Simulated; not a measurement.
# Sc: which structure is lowest, part 2 of 2

2 trial structures of Sc are relaxed, then compared.

DFT r2SCAN, scalar-relativistic, plane waves, PAW. The steps go on from the part before.

## (6) Relaxing cell and atoms (candidate B)

input.yaml

```yaml
crystal:
  lattice:
    - [3.2019616822, 0.0, 0.0]
    - [1.5021078373, 2.8441406042, 0.0]
    - [1.5489936237, 0.926446803, 2.6741812389]
  atoms:
    - { symbol: Sc, position: [0.0, 0.0, 0.0] }
basis:
  ecutwfc: 500
kpoints:
  mp_grid: { grid: [20, 20, 20] }
hamiltonian:
  xc: r2scan
scf:
  occupations: { method: gaussian, width: 0.1 }
output:
  forces: true
  stress: true
  eigenvalues: true
relax:
  adjacent_minimum: "off"
  f_tol: 0.01
  max_steps: 80
  cell: { stress_tol: 0.05 }
```

What it wrote:

```text
Warning: RAYON_NUM_THREADS=1 ignored (pool sized by the plan → 1); use --threads N
Engine: dft, aarch64-unknown-linux-gnu
Pseudopotentials: kind: paw
Pseudopotential: Sc, paw, valence charge 11, recommended cutoff 500 eV (meta_gga), Sc.paw
Functional definition: r2SCAN
  parameter k0 = 0.174
  parameter k1 = 0.065
  parameter a1 = 4.9479
  exchange = r2scan_x(k0 = k0, k1 = k1, a1 = a1)
  correlation = r2scan_c
Crystal: 1 atoms, lattice volume = 24.353 Å³
Basis set: ecut = 500 eV, 609 PW (Γ), exchange–correlation on 96×96×96 points (64 copies of the dense FFT grid, shifted against one another)
Bands: 10, of which v1, the nominal top of the filled ones, is band 6 counted from 1 (5 counted from 0)
Symmetry: 2 space group operations
Space group: P-1 (ITA 2), of the structure as read, at distance tolerance 2.9e-5 Å
k-points: 4004 of 8000
Non-local potential: Sc, projectors of the file, l = 0: 3, l = 1: 2, l = 2: 3, l = 3: 1
PAW form: soft (Blöchl's): semilocal exchange-correlation on the pseudo side does not see the compensation charge
PAW frozen core: Sc, regenerated for the run's functional (the file was generated under x = pbe(κ = 0.804, μ = 0.2195149727645171), c = pbe(β = 0.06672455060314922))
PAW one-centre angular grid: Sc, 590 points (default); XC on 160 Gauss nodes
Initial density: superposition of atomic densities (neutral atoms: chi_scale 0, normalization atom), corrected by the library's trained network
Initial wavefunctions: pseudopotential atomic-orbital guess
Functional: x = r2scan, c = r2scan; τ floored in thin density (d = 2e-4 eV/Å³)
SCF iter   1: F=—  HF=-2140.495821 eV  |F-HF|=—  |Δ(HF+E_count)|=         —  Δρ=1.08e-2  dr2=2.88e-2  dr2_τ=2.71e-3  ethr=1.77e-3  ⟨swp⟩=4.2  Hψ=215855  notcnv=0
preconditioner: auto → none  [metal: Δε(μ)=0.000 eV  Ē_g=4.344 eV  σ=0.100 eV  W_gap=0.00  n_scr=6 (ndim 8)  ℏωp=13.0 eV  f_vac=0.000  D(μ)=1.80/eV (n_scr^D=14)  sad-step TF]
SCF iter   2: F=—  HF=-2140.510442 eV  |F-HF|=—  |Δ(HF+E_count)|=   1.46e-2  Δρ=4.76e-3  dr2=6.53e-3  dr2_τ=1.98e-4  ethr=2.61e-4  ⟨swp⟩=3.0  Hψ=105639  notcnv=0  defer=692
SCF iter   3: F=—  HF=-2140.509019 eV  |F-HF|=—  |Δ(HF+E_count)|=   1.42e-3  Δρ=7.14e-4  dr2=6.22e-5  dr2_τ=2.48e-5  ethr=5.94e-5  ⟨swp⟩=2.8  Hψ=76782  notcnv=0  defer=692
SCF iter   4: F=—  HF=-2140.509097 eV  |F-HF|=—  |Δ(HF+E_count)|=   7.81e-5  Δρ=2.00e-4  dr2=4.76e-6  dr2_τ=5.92e-7  ethr=5.65e-7  ⟨swp⟩=2.0  Hψ=56962  notcnv=0  defer=692
iter 5 did not close the SCF: its close was put off for the readings that it lacked (scf_convergence_deferred on its scf_iter line)
SCF iter   5: F=-2140.509104 eV  HF=-2140.509104 eV  |F-HF|=9.57e-8  |Δ(HF+E_count)|=   6.84e-6  Δρ=2.59e-5  dr2=6.95e-8  dr2_τ=9.63e-9  ethr=4.33e-8  ⟨swp⟩=3.0  Hψ=61337  notcnv=0  defer=692
SCF iter   6: F=-2140.509104 eV  HF=-2140.509104 eV  |F-HF|=1.17e-9  |Δ(HF+E_count)|=   1.09e-7  Δρ=2.91e-6  dr2=1.90e-9  dr2_τ=1.60e-10  ethr=6.32e-10  ⟨swp⟩=2.6  Hψ=147410  notcnv=0
SCF 1 converged in 6 iterations: F = -2140.509104 eV  dr2 = 1.90e-9
relax step   1: F+E_penalty+E_count = -2140.50910417 eV  Δ(F+E_penalty+E_count) = +0.000e0 eV  max|allowed force component| = 0.000e0 eV/Å  Δτ_max = 0.0000 Å  P = +1.651 GPa  Ω = 24.353 Å³  (6 SCF iters, dr2 threshold 1.00e-7 eV, accepted)
Crystal: 1 atoms, lattice volume = 25.204 Å³
Basis set: ecut = 500 eV, 627 PW (Γ), exchange–correlation on 96×96×96 points (64 copies of the dense FFT grid, shifted against one another)
Initial density: handed on by an earlier stage of this run
Initial wavefunctions: those handed on with the density
iter 1 solved again at ethr=1.63e-6 eV; its pass at ethr=3.10e-3 eV (dr2=1.79e-4 eV) is discarded
SCF iter   1: F=—  HF=-2140.497435 eV  |F-HF|=—  |Δ(HF+E_count)|=         —  Δρ=1.12e-3  dr2=1.73e-4  dr2_τ=9.74e-3  ethr=1.63e-6  ⟨swp⟩=2.3  Hψ=294522  notcnv=0
preconditioner: auto → none  [metal: Δε(μ)=0.001 eV  Ē_g=4.097 eV  σ=0.100 eV  W_gap=0.01  n_scr=8 (ndim 8)  ℏωp=12.8 eV  f_vac=0.000  D(μ)=1.96/eV (n_scr^D=14)]
SCF iter   2: F=—  HF=-2140.515646 eV  |F-HF|=—  |Δ(HF+E_count)|=   1.82e-2  Δρ=6.31e-4  dr2=1.05e-4  dr2_τ=4.49e-6  ethr=1.57e-6  ⟨swp⟩=2.0  Hψ=79424  notcnv=0
SCF iter   3: F=—  HF=-2140.515672 eV  |F-HF|=—  |Δ(HF+E_count)|=   2.62e-5  Δρ=3.61e-4  dr2=3.09e-5  dr2_τ=7.92e-7  ethr=9.53e-7  ⟨swp⟩=1.0  Hψ=40040  notcnv=0
SCF iter   4: F=—  HF=-2140.515691 eV  |F-HF|=—  |Δ(HF+E_count)|=   1.95e-5  Δρ=5.40e-5  dr2=8.64e-7  dr2_τ=4.74e-8  ethr=2.81e-7  ⟨swp⟩=2.7  Hψ=57711  notcnv=0
SCF iter   5: F=—  HF=-2140.515691 eV  |F-HF|=—  |Δ(HF+E_count)|=   1.05e-7  Δρ=3.43e-5  dr2=3.13e-7  dr2_τ=9.29e-9  ethr=7.86e-9  ⟨swp⟩=2.2  Hψ=59153  notcnv=0
SCF iter   6: F=-2140.515691 eV  HF=-2140.515691 eV  |F-HF|=1.62e-9  |Δ(HF+E_count)|=   3.67e-8  Δρ=1.29e-5  dr2=4.53e-8  dr2_τ=1.45e-9  ethr=9.09e-10  ⟨swp⟩=2.7  Hψ=129552  notcnv=0
SCF 2 converged in 6 iterations: F = -2140.515691 eV  dr2 = 4.53e-8
relax step   2: F+E_penalty+E_count = -2140.51569120 eV  Δ(F+E_penalty+E_count) = -6.587e-3 eV  max|allowed force component| = 0.000e0 eV/Å  Δτ_max = 0.0000 Å  P = -0.223 GPa  Ω = 25.204 Å³  energy of the carried Pulay correction = -5.002e-4 eV  (6 SCF iters, dr2 threshold 1.00e-7 eV, accepted)
Crystal: 1 atoms, lattice volume = 25.145 Å³
iter 1 solved again at ethr=2.19e-7 eV; its pass at ethr=3.10e-3 eV (dr2=2.41e-5 eV) is discarded
SCF iter   1: F=—  HF=-2140.515329 eV  |F-HF|=—  |Δ(HF+E_count)|=         —  Δρ=4.70e-4  dr2=2.73e-5  dr2_τ=6.34e-4  ethr=2.19e-7  ⟨swp⟩=2.5  Hψ=279381  notcnv=0
preconditioner: auto → none  [metal: Δε(μ)=0.000 eV  Ē_g=4.111 eV  σ=0.100 eV  W_gap=0.00  n_scr=8 (ndim 8)  ℏωp=12.8 eV  f_vac=0.000  D(μ)=1.99/eV (n_scr^D=14)]
SCF iter   2: F=—  HF=-2140.516508 eV  |F-HF|=—  |Δ(HF+E_count)|=   1.18e-3  Δρ=2.40e-4  dr2=1.57e-5  dr2_τ=8.78e-7  ethr=2.19e-7  ⟨swp⟩=2.0  Hψ=62941  notcnv=0
SCF iter   3: F=—  HF=-2140.516511 eV  |F-HF|=—  |Δ(HF+E_count)|=   2.87e-6  Δρ=1.37e-4  dr2=4.60e-6  dr2_τ=9.14e-8  ethr=1.43e-7  ⟨swp⟩=1.0  Hψ=40040  notcnv=0
SCF iter   4: F=-2140.516513 eV  HF=-2140.516513 eV  |F-HF|=1.30e-8  |Δ(HF+E_count)|=   2.14e-6  Δρ=1.72e-5  dr2=9.45e-8  dr2_τ=8.70e-10  ethr=9.09e-10  ⟨swp⟩=2.4  Hψ=142921  notcnv=0
SCF 3 converged in 4 iterations: F = -2140.516513 eV  dr2 = 9.45e-8
relax step   3: F+E_penalty+E_count = -2140.51651289 eV  Δ(F+E_penalty+E_count) = -8.217e-4 eV  max|allowed force component| = 0.000e0 eV/Å  Δτ_max = 0.0000 Å  P = -0.090 GPa  Ω = 25.145 Å³  energy of the carried Pulay correction = -4.640e-4 eV  (4 SCF iters, dr2 threshold 1.00e-7 eV, accepted)
Crystal: 1 atoms, lattice volume = 25.104 Å³
Basis set: ecut = 500 eV, 621 PW (Γ), exchange–correlation on 96×96×96 points (64 copies of the dense FFT grid, shifted against one another)
iter 1 solved again at ethr=7.19e-8 eV; its pass at ethr=3.10e-3 eV (dr2=7.91e-6 eV) is discarded
SCF iter   1: F=—  HF=-2140.516264 eV  |F-HF|=—  |Δ(HF+E_count)|=         —  Δρ=2.52e-4  dr2=8.66e-6  dr2_τ=2.02e-4  ethr=7.19e-8  ⟨swp⟩=3.3  Hψ=288624  notcnv=0
preconditioner: auto → none  [metal: Δε(μ)=0.001 eV  Ē_g=4.116 eV  σ=0.100 eV  W_gap=0.01  n_scr=8 (ndim 8)  ℏωp=12.8 eV  f_vac=0.000  D(μ)=2.00/eV (n_scr^D=14)]
SCF iter   2: F=—  HF=-2140.516666 eV  |F-HF|=—  |Δ(HF+E_count)|=   4.01e-4  Δρ=1.86e-4  dr2=8.17e-6  dr2_τ=2.35e-7  ethr=7.19e-8  ⟨swp⟩=2.0  Hψ=62949  notcnv=0
SCF iter   3: F=—  HF=-2140.516669 eV  |F-HF|=—  |Δ(HF+E_count)|=   2.96e-6  Δρ=7.23e-5  dr2=1.06e-6  dr2_τ=2.09e-8  ethr=7.19e-8  ⟨swp⟩=1.0  Hψ=40040  notcnv=0
SCF iter   4: F=-2140.516669 eV  HF=-2140.516669 eV  |F-HF|=5.51e-10  |Δ(HF+E_count)|=   7.41e-7  Δρ=9.55e-6  dr2=2.76e-8  dr2_τ=4.29e-10  ethr=9.09e-10  ⟨swp⟩=2.1  Hψ=141230  notcnv=0
SCF 4 converged in 4 iterations: F = -2140.516669 eV  dr2 = 2.76e-8
relax step   4: F+E_penalty+E_count = -2140.51666936 eV  Δ(F+E_penalty+E_count) = -1.565e-4 eV  max|allowed force component| = 0.000e0 eV/Å  Δτ_max = 0.0000 Å  P = -0.002 GPa  Ω = 25.104 Å³  energy of the carried Pulay correction = -4.391e-4 eV  (4 SCF iters, dr2 threshold 1.00e-7 eV, accepted)
Basis set: ecut = 500 eV, 621 PW (Γ), exchange–correlation on 96×96×100 points (64 copies of the dense FFT grid, shifted against one another)
Initial wavefunctions: pseudopotential atomic-orbital guess (no wavefunctions were taken with the density)
iter 1 solved again at ethr=5.28e-9 eV; its pass at ethr=3.10e-3 eV (dr2=5.81e-7 eV) is discarded
SCF iter   1: F=—  HF=-2140.517168 eV  |F-HF|=—  |Δ(HF+E_count)|=         —  Δρ=1.24e-4  dr2=4.41e-7  dr2_τ=4.32e-6  ethr=5.28e-9  ⟨swp⟩=3.0  Hψ=331275  notcnv=0
preconditioner: auto → none  [metal: Δε(μ)=0.001 eV  Ē_g=4.117 eV  σ=0.100 eV  W_gap=0.01  n_scr=8 (ndim 8)  ℏωp=12.8 eV  f_vac=0.000  D(μ)=2.00/eV (n_scr^D=14)]
SCF iter   2: F=—  HF=-2140.517169 eV  |F-HF|=—  |Δ(HF+E_count)|=   1.04e-6  Δρ=6.13e-5  dr2=1.02e-7  dr2_τ=1.86e-7  ethr=4.01e-9  ⟨swp⟩=2.2  Hψ=62566  notcnv=0
SCF iter   3: F=—  HF=-2140.517170 eV  |F-HF|=—  |Δ(HF+E_count)|=   2.40e-7  Δρ=5.61e-6  dr2=3.30e-9  dr2_τ=1.55e-9  ethr=9.26e-10  ⟨swp⟩=2.8  Hψ=65360  notcnv=0
SCF iter   4: F=—  HF=-2140.517170 eV  |F-HF|=—  |Δ(HF+E_count)|=   1.90e-9  Δρ=1.22e-6  dr2=1.68e-10  dr2_τ=8.57e-11  ethr=3.00e-11  ⟨swp⟩=2.2  Hψ=59215  notcnv=0
SCF iter   5: F=-2140.517170 eV  HF=-2140.517170 eV  |F-HF|=1.91e-11  |Δ(HF+E_count)|=  2.02e-10  Δρ=2.74e-7  dr2=5.63e-12  dr2_τ=4.55e-12  ethr=1.00e-12  ⟨swp⟩=3.1  Hψ=159555  notcnv=0
SCF 5 converged in 5 iterations: F = -2140.517170 eV  dr2 = 5.63e-12
relax step   5: F+E_penalty+E_count = -2140.51716958 eV  Δ(F+E_penalty+E_count) = -5.002e-4 eV  max|allowed force component| = 0.000e0 eV/Å  Δτ_max = 0.0000 Å  P = +0.007 GPa  Ω = 25.104 Å³  stress off target by 6.22e-2 GPa  SCF on the basis re-selected at this cell (its energy is not comparable with the rows above)  (5 SCF iters)
basis re-selected at this cell: Δ(F+E_penalty+E_count) = -5.002e-4 eV, ΔP = +0.009 GPa vs the last step (what re-selecting the basis moved, of the pressure what is left beyond the Pulay correction that the steps carried, after the strain that the cell walked since its last selection, with what the two solves' SCF thresholds leave and, on support functions, any second-order correction that the steps lacked; it is no measure of the basis error at this ecutwfc). The dense FFT grid was sized anew with the basis: this SCF ran on 24×24×25 points, the steps before it on 24×24×24, so part of this shift can come from that change (see relax.cell in the input reference). This SCF's stress stands 6.22e-2 GPa from its target on what of the cell is left free (relax.cell.stress_tol is 5.00e-2 GPa) and its largest allowed force component is 0.00e0 eV/Å (relax.f_tol is 1.00e-2 eV/Å): not within both, so this SCF does not close the relaxation
Crystal: 1 atoms, lattice volume = 25.107 Å³
Basis set: ecut = 500 eV, 609 PW (Γ), exchange–correlation on 96×96×100 points (64 copies of the dense FFT grid, shifted against one another)
iter 1 solved again at ethr=2.30e-8 eV; its pass at ethr=3.10e-3 eV (dr2=2.53e-6 eV) is discarded
SCF iter   1: F=—  HF=-2140.517065 eV  |F-HF|=—  |Δ(HF+E_count)|=         —  Δρ=1.27e-4  dr2=2.25e-6  dr2_τ=5.63e-5  ethr=2.30e-8  ⟨swp⟩=3.3  Hψ=280176  notcnv=0
preconditioner: auto → none  [metal: Δε(μ)=0.003 eV  Ē_g=4.117 eV  σ=0.100 eV  W_gap=0.02  n_scr=8 (ndim 8)  ℏωp=12.8 eV  f_vac=0.000  D(μ)=2.00/eV (n_scr^D=14)]
SCF iter   2: F=—  HF=-2140.517183 eV  |F-HF|=—  |Δ(HF+E_count)|=   1.18e-4  Δρ=1.25e-4  dr2=3.65e-6  dr2_τ=5.41e-8  ethr=2.05e-8  ⟨swp⟩=2.0  Hψ=62907  notcnv=0
SCF iter   3: F=—  HF=-2140.517185 eV  |F-HF|=—  |Δ(HF+E_count)|=   1.18e-6  Δρ=6.52e-5  dr2=9.82e-7  dr2_τ=1.27e-8  ethr=2.05e-8  ⟨swp⟩=1.0  Hψ=40040  notcnv=0
SCF iter   4: F=—  HF=-2140.517185 eV  |F-HF|=—  |Δ(HF+E_count)|=   5.26e-7  Δρ=6.66e-6  dr2=1.07e-8  dr2_τ=3.36e-10  ethr=8.93e-9  ⟨swp⟩=2.2  Hψ=57800  notcnv=0
SCF iter   5: F=-2140.517185 eV  HF=-2140.517185 eV  |F-HF|=5.27e-10  |Δ(HF+E_count)|=   2.54e-9  Δρ=3.13e-6  dr2=2.47e-9  dr2_τ=6.07e-11  ethr=8.78e-11  ⟨swp⟩=3.1  Hψ=101660  notcnv=0
SCF 6 converged in 5 iterations: F = -2140.517185 eV  dr2 = 2.47e-9
relax step   6: F+E_penalty+E_count = -2140.51718511 eV  Δ(F+E_penalty+E_count) = -1.553e-5 eV  max|allowed force component| = 0.000e0 eV/Å  Δτ_max = 0.0000 Å  P = -0.000 GPa  Ω = 25.107 Å³  energy of the carried Pulay correction = -2.045e-6 eV  (5 SCF iters, dr2 threshold 9.66e-9 eV, accepted)
iter 1 solved again at ethr=3.22e-9 eV; its pass at ethr=3.10e-3 eV (dr2=3.54e-7 eV) is discarded
SCF iter   1: F=—  HF=-2140.517187 eV  |F-HF|=—  |Δ(HF+E_count)|=         —  Δρ=7.33e-6  dr2=3.81e-9  dr2_τ=1.63e-8  ethr=3.22e-9  ⟨swp⟩=3.0  Hψ=331772  notcnv=0
preconditioner: auto → none  [metal: Δε(μ)=0.005 eV  Ē_g=4.117 eV  σ=0.100 eV  W_gap=0.03  n_scr=8 (ndim 8)  ℏωp=12.8 eV  f_vac=0.000  D(μ)=2.00/eV (n_scr^D=14)]
SCF iter   2: F=—  HF=-2140.517187 eV  |F-HF|=—  |Δ(HF+E_count)|=   6.14e-9  Δρ=3.57e-6  dr2=9.87e-10  dr2_τ=7.33e-10  ethr=3.46e-11  ⟨swp⟩=2.3  Hψ=62824  notcnv=0
SCF iter   3: F=—  HF=-2140.517187 eV  |F-HF|=—  |Δ(HF+E_count)|=   1.49e-9  Δρ=4.04e-7  dr2=3.46e-11  dr2_τ=5.60e-12  ethr=8.97e-12  ⟨swp⟩=2.2  Hψ=60041  notcnv=0
SCF iter   4: F=-2140.517187 eV  HF=-2140.517187 eV  |F-HF|=1.36e-12  |Δ(HF+E_count)|=  2.27e-12  Δρ=1.31e-7  dr2=3.11e-12  dr2_τ=6.34e-13  ethr=1.00e-12  ⟨swp⟩=4.9  Hψ=128428  notcnv=0
SCF 7 converged in 4 iterations: F = -2140.517187 eV  dr2 = 3.11e-12
relax step   7: F+E_penalty+E_count = -2140.51718706 eV  Δ(F+E_penalty+E_count) = -1.952e-6 eV  max|allowed force component| = 0.000e0 eV/Å  Δτ_max = 0.0000 Å  P = -0.000 GPa  Ω = 25.107 Å³  stress off target by 1.16e-2 GPa  SCF on the basis re-selected at this cell (its energy is not comparable with the rows above)  (4 SCF iters)
basis re-selected at this cell: Δ(F+E_penalty+E_count) = -1.952e-6 eV, ΔP = +0.000 GPa vs the last step (what re-selecting the basis moved, of the pressure what is left beyond the Pulay correction that the steps carried, after the strain that the cell walked since its last selection, with what the two solves' SCF thresholds leave and, on support functions, any second-order correction that the steps lacked; it is no measure of the basis error at this ecutwfc). The dense FFT grid was sized anew with the basis: this SCF ran on 24×24×24 points, the steps before it on 24×24×25, so part of this shift can come from that change (see relax.cell in the input reference). This SCF's stress stands 1.16e-2 GPa from its target on what of the cell is left free (relax.cell.stress_tol is 5.00e-2 GPa) and its largest allowed force component is 0.00e0 eV/Å (relax.f_tol is 1.00e-2 eV/Å): within both
SCF converged after 4 iterations
Free energy (F): -2140.517187 eV
Harris-Foulkes:  -2140.517187 eV  (|F-HF|=1.36e-12)
Internal energy: -2140.507207 eV  (E = F + TS)
E sigma→0 (E₀):  -2140.512197 eV
Entropy (-TS):   -0.009980 eV (-9.980 meV/atom)
Fermi energy:    9.124110 eV
--- Per-component energies (eV) ---
  E_band       = -182.428157
  E_kinetic    = 259.803270
  E_local      = -846.820178  (includes V_loc(G=0)·N_el)
  E_nonlocal   = 81.833783
  E_hartree    = 287.860154
  E_xc         = -99.741260
  E_vxc        = -140.989895  (∫ρ·V_xc dr)
  E_paw        = -963.902111  (= ΣΔE_a)
  E_vpaw       = -121.292247  (= ΣTr[D̂ρ^β])
  E_aug_tail   = 0.000005  (compensation charges beyond the density's cutoff)
  E_vtau       = 9.316741  (kinetic-family band-sum trace: ∫τ·v_τ [+ j·A + Jᵃ·Aᵃ] dr)
  E_ewald      = -859.302378
  E_core_change = -0.238492  (= ΣΔE_core)
  E_smearing   = -0.009980  (= −TS)
  E_closure    = 0.000000  (closes the sum)
  Σ components = -2140.517187   (vs F -2140.517187, Δ=0.00e0)
--- Forces (eV/Å), atoms counted from 1 ---
  atom   1  Sc     0.00000000     0.00000000     0.00000000
  max |Σ_I F_I| component: 0.00e0 eV/Å
--- Stress (GPa, compression-positive) ---
        0.004123       0.006434      -0.005877
        0.006434      -0.003164      -0.003732
       -0.005877      -0.003732      -0.001242
  P = ⅓ Tr σ = -0.0001 GPa (-0.001 kbar)
--- Band table (eV; the first three rows and the last of 4004) ---
  k-point 0: bands = ["-42.5195", "-19.9420", "-19.9418", "-19.9418", "3.6091", "10.8900", "10.8903", "10.8967", "12.3078", "12.3153"]
  k-point 1: bands = ["-42.5181", "-19.9516", "-19.9432", "-19.9431", "3.6745", "10.8404", "10.9142", "10.9191", "12.2898", "12.2971"]
  k-point 2: bands = ["-42.5141", "-19.9795", "-19.9467", "-19.9466", "3.8683", "10.6947", "10.9793", "10.9842", "12.2460", "12.2529"]
  k-point 4003: bands = ["-42.4628", "-20.3249", "-19.9918", "-19.9914", "7.3299", "9.1420", "10.7768", "10.7844", "13.1810", "13.1846"]
--- Relaxed structure (5 steps of the walk, 5 accepted, 2 SCFs on fresh bases) ---
  F+E_penalty+E_count = -2140.51718706 eV   max|allowed force component| = 0.000e0 eV/Å   (the final SCF, on the basis selected at the relaxed cell)
  cell:  # Å, volume = 25.1074 Å³
    - [3.2855751221932397, 0.05670888173634595, 0.013539964812089076]
    - [1.5917042988308776, 2.874875506748343, 0.018885895156403685]
    - [1.6171589514366471, 0.9670113352651124, 2.6944793091460935]
  atoms:
    - { symbol: Sc, position: [0.0, 0.0, 0.0] }
```

It took 9.3 min on 1 thread of an Arm CPU, shared host; peak memory 1.7 GiB.

Relaxation path:

| step | E - E(step 1) (eV/cell) | largest force component (eV/Å) | pressure (GPa) | volume (Å³) |
| --- | --- | --- | --- | --- |
| 1 | 0.0000 | 0.0000 | 1.65 | 24.35 |
| 2 | -0.0066 | 0.0000 | -0.22 | 25.20 |
| 3 | -0.0074 | 0.0000 | -0.09 | 25.14 |
| 4 | -0.0076 | 0.0000 | 0.00 | 25.10 |
| 5 | -0.0081 | 0.0000 | 0.01 | 25.10 |
| 6 | -0.0081 | 0.0000 | 0.00 | 25.11 |
| 7 | -0.0081 | 0.0000 | 0.00 | 25.11 |

Step 1 is the start. Steps 5, 7 each repeat the geometry before them on a plane-wave basis chosen anew, so the energy can jump there without any move.

|  | before | after | change |
| --- | --- | --- | --- |
| a (Å) | 3.202 | 3.286 | +2.6 % |
| b (Å) | 3.216 | 3.286 | +2.2 % |
| c (Å) | 3.226 | 3.288 | +1.9 % |
| α (°) | 61.44 | 59.98 | -2.4 % |
| β (°) | 61.31 | 59.99 | -2.2 % |
| γ (°) | 62.16 | 60.04 | -3.4 % |
| volume (Å³/atom) | 24.35 | 25.11 | +3.1 % |
| shortest distance (Å) | 3.202 | 3.286 | +2.6 % |
| space group (0.01 Å) | P-1 | Fm-3m | changed |

## (7) Ranking

The summary covers parts 1 to 2. Changes of volume or cell count from the first structure of part 1.

| candidate | start | space group at the end | atoms | volume (Å³/atom) | energy above the lowest (meV/atom) | gap on the mesh (eV) |
| --- | --- | --- | --- | --- | --- | --- |
| A | structure listed in a database for this formula (P6_3/mmc, No. 194) | P6_3/mmc | 2 | 24.93 | 0.0 | 0.00 |
| B | structure listed in a database for this formula (P-1, No. 2) | Fm-3m | 1 | 25.11 | 58.6 | 0.00 |

**Reading.** A (P6_3/mmc) is lowest, 59 meV/atom under B. The ranking holds among these candidates alone. Candidate B ended in another space group than at the start: P-1 to Fm-3m.
